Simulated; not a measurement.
# Al: superlattices, part 4 of 4

Aim: for Al, find the formation energy and gap of short-period superlattices.

DFT PBEsol, scalar-relativistic, plane waves, PAW.

## 16. More of the same log: superlattice of 1 and 5 planes along [1 1 1]

Output, continued:

```text
relax step   5: F+E_penalty+E_count = -32219.61843186 eV  Δ(F+E_penalty+E_count) = -2.518e-5 eV  max|allowed force component| = 1.698e-3 eV/Å  Δτ_max = 0.0004 Å  P = +0.002 GPa  Ω = 81.049 Å³  energy of the carried Pulay correction = +1.377e-3 eV  (6 SCF iters, dr2 threshold 1.65e-8 eV, accepted)
Initial wavefunctions: pseudopotential atomic-orbital guess (no wavefunctions were taken with the density)
iter 1 solved again at ethr=2.82e-7 eV; its pass at ethr=3.10e-3 eV (dr2=2.49e-4 eV) is discarded
SCF iter   1: F=—  HF=-32219.617243 eV  |F-HF|=—  |Δ(HF+E_count)|=         —  Δρ=1.52e-4  dr2=1.08e-6  ethr=2.82e-7  ⟨swp⟩=3.0  Hψ=42020  notcnv=0
preconditioner: auto → Kerker (q_TF=auto, 2.766 Å⁻¹)  [metal: Δε(μ)=0.000 eV  Ē_g=6.322 eV  σ=0.100 eV  W_gap=0.00  n_scr=28 (ndim 8)  ℏωp=28.6 eV  f_vac=0.000  D(μ)=6.75/eV (n_scr^D=80)]
SCF iter   2: F=—  HF=-32219.617260 eV  |F-HF|=—  |Δ(HF+E_count)|=   1.68e-5  Δρ=7.71e-5  dr2=2.45e-7  ethr=1.23e-9  ⟨swp⟩=2.4  Hψ=11869  notcnv=0
SCF iter   3: F=—  HF=-32219.617262 eV  |F-HF|=—  |Δ(HF+E_count)|=   1.58e-6  Δρ=6.80e-6  dr2=4.16e-9  ethr=2.79e-10  ⟨swp⟩=2.2  Hψ=13439  notcnv=0
SCF iter   4: F=—  HF=-32219.617262 eV  |F-HF|=—  |Δ(HF+E_count)|=   9.54e-9  Δρ=6.80e-7  dr2=8.84e-11  ethr=4.72e-12  ⟨swp⟩=2.8  Hψ=13527  notcnv=0
iter 5 did not close the SCF: its close was put off for the readings that it lacked (scf_convergence_deferred on its scf_iter line)
SCF iter   5: F=-32219.617262 eV  HF=-32219.617262 eV  |F-HF|=7.28e-12  |Δ(HF+E_count)|=  5.82e-11  Δρ=1.67e-7  dr2=2.64e-11  ethr=1.00e-12  ⟨swp⟩=1.0  Hψ=7314  notcnv=0
iter 6 did not close the SCF: its close was put off for the readings that it lacked (scf_convergence_deferred on its scf_iter line)
SCF iter   6: F=-32219.617262 eV  HF=-32219.617262 eV  |F-HF|=0.00e0  |Δ(HF+E_count)|=    0.00e0  Δρ=5.08e-8  dr2=4.74e-12  ethr=1.00e-12  ⟨swp⟩=1.0  Hψ=7314  notcnv=0
iter 7 did not close the SCF: its close was put off for the readings that it lacked (scf_convergence_deferred on its scf_iter line)
SCF iter   7: F=-32219.617262 eV  HF=-32219.617262 eV  |F-HF|=0.00e0  |Δ(HF+E_count)|=    0.00e0  Δρ=2.15e-8  dr2=4.60e-13  ethr=1.00e-12  ⟨swp⟩=1.0  Hψ=7314  notcnv=0
iter 8 did not close the SCF: its close was put off for the readings that it lacked (scf_convergence_deferred on its scf_iter line)
SCF iter   8: F=-32219.617262 eV  HF=-32219.617262 eV  |F-HF|=0.00e0  |Δ(HF+E_count)|=  7.28e-12  Δρ=4.90e-9  dr2=2.63e-14  ethr=1.00e-12  ⟨swp⟩=1.0  Hψ=7314  notcnv=0
SCF iter   9: F=-32219.617262 eV  HF=-32219.617262 eV  |F-HF|=3.64e-12  |Δ(HF+E_count)|=  7.28e-12  Δρ=2.37e-9  dr2=1.06e-14  ethr=1.00e-12  ⟨swp⟩=1.0  Hψ=15180  notcnv=0
SCF 6 converged in 9 iterations: F = -32219.617262 eV  dr2 = 1.06e-14
relax step   6: F+E_penalty+E_count = -32219.61726180 eV  Δ(F+E_penalty+E_count) = +1.170e-3 eV  max|allowed force component| = 1.589e-3 eV/Å  Δτ_max = 0.0000 Å  P = +0.001 GPa  Ω = 81.049 Å³  stress off target by 4.66e-3 GPa  SCF on the basis re-selected at this cell (its energy is not comparable with the rows above)  (9 SCF iters)
basis re-selected at this cell: Δ(F+E_penalty+E_count) = +1.170e-3 eV, ΔP = -0.000 GPa vs the last step (what re-selecting the basis moved, of the pressure what is left beyond the Pulay correction that the steps carried, after the strain that the cell walked since its last selection, with what the two solves' SCF thresholds leave and, on support functions, any second-order correction that the steps lacked; it is no measure of the basis error at this ecutwfc). This SCF's stress stands 4.66e-3 GPa from its target on what of the cell is left free (relax.cell.stress_tol is 5.00e-2 GPa) and its largest allowed force component is 1.59e-3 eV/Å (relax.f_tol is 1.00e-2 eV/Å): within both
SCF converged after 9 iterations
Free energy (F): -32219.617262 eV
Harris-Foulkes:  -32219.617262 eV  (|F-HF|=3.64e-12)
Internal energy: -32219.583507 eV  (E = F + TS)
E sigma→0 (E₀):  -32219.600385 eV
Entropy (-TS):   -0.033754 eV (-5.626 meV/atom)
Fermi energy:    20.434804 eV
--- Per-component energies (eV) ---
  E_band       = -536.771520
  E_kinetic    = 2896.128936
  E_local      = -11416.706755  (includes V_loc(G=0)·N_el)
  E_nonlocal   = 1792.845715
  E_hartree    = 4488.393406
  E_xc         = -1145.190934
  E_vxc        = -1422.532668  (∫ρ·V_xc dr)
  E_paw        = -18074.903223  (= ΣΔE_a)
  E_vpaw       = -1363.297662  (= ΣTr[D̂ρ^β])
  E_aug_tail   = 0.004109  (compensation charges beyond the density's cutoff)
  E_ewald      = -10761.554900
  E_core_change = 1.400138  (= ΣΔE_core)
  E_smearing   = -0.033754  (= −TS)
  E_closure    = -0.000000  (closes the sum)
  Σ components = -32219.617262   (vs F -32219.617262, Δ=0.00e0)
--- Forces (eV/Å), atoms counted from 1 ---
  atom   1  Al     0.00000000    -0.00000000     0.00000000
  atom   2  Rh     0.00000000     0.00000000    -0.00098459
  atom   3  Rh     0.00000000    -0.00000000     0.00158895
  atom   4  Rh    -0.00000000     0.00000000     0.00000000
  atom   5  Rh    -0.00000000     0.00000000    -0.00158895
  atom   6  Rh    -0.00000000    -0.00000000     0.00098459
  max |Σ_I F_I| component: 1.73e-18 eV/Å
--- Stress (GPa, compression-positive) ---
        0.004170       0.000000      -0.000000
        0.000000       0.004170      -0.000000
       -0.000000      -0.000000      -0.004659
  P = ⅓ Tr σ = 0.0012 GPa (0.012 kbar)
--- Band table (eV; the first three rows and the last of 138) ---
  k-point 0: bands = ["-58.4029", "-58.2300", "-58.2176", "-58.0298", "-58.0298", "-26.5567", "-26.2452", "-26.0514", "-26.0078", "-26.0078", "-25.8407", "-25.8407", "-25.8298", "-25.8298", "-25.8209", "-25.7782", "-25.7071", "-25.7071", "-25.7068", "-25.7068", "10.3007", "12.9171", "13.2235", "14.3617", "14.4507", "14.8874", "17.0900", "17.3258", "17.3258", "17.4031", "17.4351", "17.4351", "17.6484", "17.6484", "17.7655", "17.7655", "17.7726", "17.7726", "17.7766", "18.1272", "19.3972", "19.3972", "19.4235", "19.4235", "19.6140", "19.6140", "20.2165", "20.2165", "20.7237", "20.8208", "20.8208", "26.6601", "31.2486"]
  k-point 1: bands = ["-58.4029", "-58.2300", "-58.2176", "-58.0298", "-58.0297", "-26.5568", "-26.2449", "-26.0519", "-26.0078", "-26.0078", "-25.8408", "-25.8408", "-25.8298", "-25.8298", "-25.8197", "-25.7791", "-25.7071", "-25.7071", "-25.7069", "-25.7069", "10.3040", "12.7325", "13.5350", "14.3260", "14.3782", "14.8592", "17.0777", "17.3259", "17.3259", "17.3892", "17.4356", "17.4356", "17.4401", "17.6469", "17.6469", "17.7663", "17.7663", "17.7728", "17.7728", "18.6999", "19.3967", "19.3967", "19.4075", "19.4075", "19.6407", "19.6407", "20.2017", "20.2017", "20.4628", "20.8253", "20.8253", "26.8472", "30.7075"]
  k-point 2: bands = ["-58.4029", "-58.2300", "-58.2176", "-58.0299", "-58.0297", "-26.5568", "-26.2447", "-26.0525", "-26.0078", "-26.0078", "-25.8408", "-25.8408", "-25.8298", "-25.8298", "-25.8184", "-25.7801", "-25.7070", "-25.7070", "-25.7069", "-25.7069", "10.3074", "12.6314", "13.9149", "14.0689", "14.3689", "14.8363", "17.0519", "17.2741", "17.3259", "17.3259", "17.4075", "17.4361", "17.4361", "17.6453", "17.6453", "17.7679", "17.7679", "17.7723", "17.7723", "19.2229", "19.3922", "19.3922", "19.3983", "19.3983", "19.6654", "19.6654", "20.0658", "20.1862", "20.1862", "20.8298", "20.8298", "27.0524", "30.2996"]
  k-point 137: bands = ["-58.3134", "-58.1496", "-58.1496", "-57.9544", "-57.9544", "-26.4262", "-26.4262", "-26.3977", "-26.2204", "-26.2142", "-26.2142", "-26.1433", "-26.1433", "-26.1063", "-26.0665", "-26.0286", "-25.9674", "-25.9674", "-25.7918", "-25.7918", "15.4643", "15.4643", "15.5547", "15.6122", "16.0357", "16.0357", "16.1543", "16.1543", "16.2579", "16.4415", "16.7374", "16.7374", "16.8076", "17.3923", "17.3923", "17.3933", "18.8282", "18.8282", "19.1193", "19.1297", "19.3688", "19.3688", "20.5679", "20.5679", "20.6668", "22.2197", "22.2197", "24.0094", "26.4489", "26.7926", "26.7926", "27.3826", "27.3826"]
--- Relaxed structure (5 steps of the walk, 5 accepted, 1 SCFs on fresh bases) ---
  F+E_penalty+E_count = -32219.61726180 eV   max|allowed force component| = 1.589e-3 eV/Å   (the final SCF, on the basis selected at the relaxed cell)
  cell:  # Å, volume = 81.0485 Å³
    - [2.708992839870483, -8.565661303581548e-33, -1.4719287263677275e-17]
    - [-1.3544964199352414, 2.3460566179979883, 7.359643631838632e-18]
    - [-7.210948634736905e-17, -5.478502648112728e-32, 12.752597789929235]
  atoms:
    - { symbol: Al, position: [1.716605292340201e-34, -5.485352088473678e-35, -3.045774544074849e-19] }
    - { symbol: Rh, position: [0.33333333333333326, 0.6666666666666665, 0.1570483736140932] }
    - { symbol: Rh, position: [0.6666666666666666, 0.33333333333333326, 0.3314331741154977] }
    - { symbol: Rh, position: [1.3309279612347857e-17, 1.0, 0.5] }
    - { symbol: Rh, position: [0.33333333333333326, 0.6666666666666665, 0.6685668258845022] }
    - { symbol: Rh, position: [0.6666666666666666, 0.33333333333333326, 0.842951626385907] }
--- Löwdin populations: 6 sites ---
  site symbol       q [e]
     0     Al      2.9875
     1     Rh     16.9021
     2     Rh     16.8952
     3     Rh     16.8713
     4     Rh     16.8952
     5     Rh     16.9021
  spilling = 0.006211 (of n_electrons = 88.000000)
```

Wall time 96 s (2 threads of Arm Neoverse V1, shared host); peak memory 0.69 GiB.

The steps of the relaxation:

```
step  energy from step 1 (eV/cell)  largest force component (eV/Å)  pressure (GPa)  volume (Å³)
   1                        0.0000                          1.0458           -6.35        83.56
   2                       -0.2569                          0.1245            5.00        79.60
   3                       -0.2866                          0.0574           -1.20        81.43
   4                       -0.2885                          0.0079           -0.08        81.07
   5                       -0.2885                          0.0017            0.00        81.05
   6                       -0.2873                          0.0016            0.00        81.05
```

Step 1 is the start. Step 6 repeats the geometry before on a plane-wave basis chosen anew for that cell, so the energy can jump there without any move; the table keeps such jumps.

| input's cell | before | after | change |
| --- | --- | --- | --- |
| a (Å) | 2.701 | 2.709 | +0.3 % |
| b (Å) | 2.701 | 2.709 | +0.3 % |
| c (Å) | 13.230 | 12.753 | -3.6 % |
| volume (Å³/atom) | 13.93 | 13.51 | -3.0 % |

The largest move, 0.12 Å, apart from the change of the cell, is shared by several atoms, Rh6 among them.

By site:

```
atom  Löwdin electrons
 Al1              2.99
 Rh2             16.90
 Rh3             16.90
 Rh4             16.87
 Rh5             16.90
 Rh6             16.90
```

The Löwdin counts miss 0.55 of the 88 electrons, which the atomic orbitals do not span, so they are no charges.

Read-outs of the relaxation:

* formation energy (meV/atom): -220.1
* volume (Å³/atom): 13.51
* gap on the mesh (eV): 0

## 17. What came out

What follows sums up all 4 parts.

```
                                              quantity                                                                         value
                          3/3 superlattice along [001]  formation energy -296.4 meV/atom; volume 14.44 Å³/atom; gap on the mesh 0 eV
                          4/4 superlattice along [001]  formation energy -225.3 meV/atom; volume 14.49 Å³/atom; gap on the mesh 0 eV
                          1/5 superlattice along [111]  formation energy -220.1 meV/atom; volume 13.51 Å³/atom; gap on the mesh 0 eV
step 8, run with an altered structure (against step 6)                                   converged, 9 SCF cycles; not a sound result
   step 13, run with ecutwfc 29.4 Ry (against step 11)                                                                 +0.7 meV/atom
```

What this shows: By formation energy the 3/3 superlattice along [001] comes lowest, at -296.4 meV/atom, and the 1/5 superlattice along [111] highest, at -220.1 meV/atom. A negative formation energy favours this order over the separate end members. The starts' symmetry was kept, so distortions that break it were not tested.
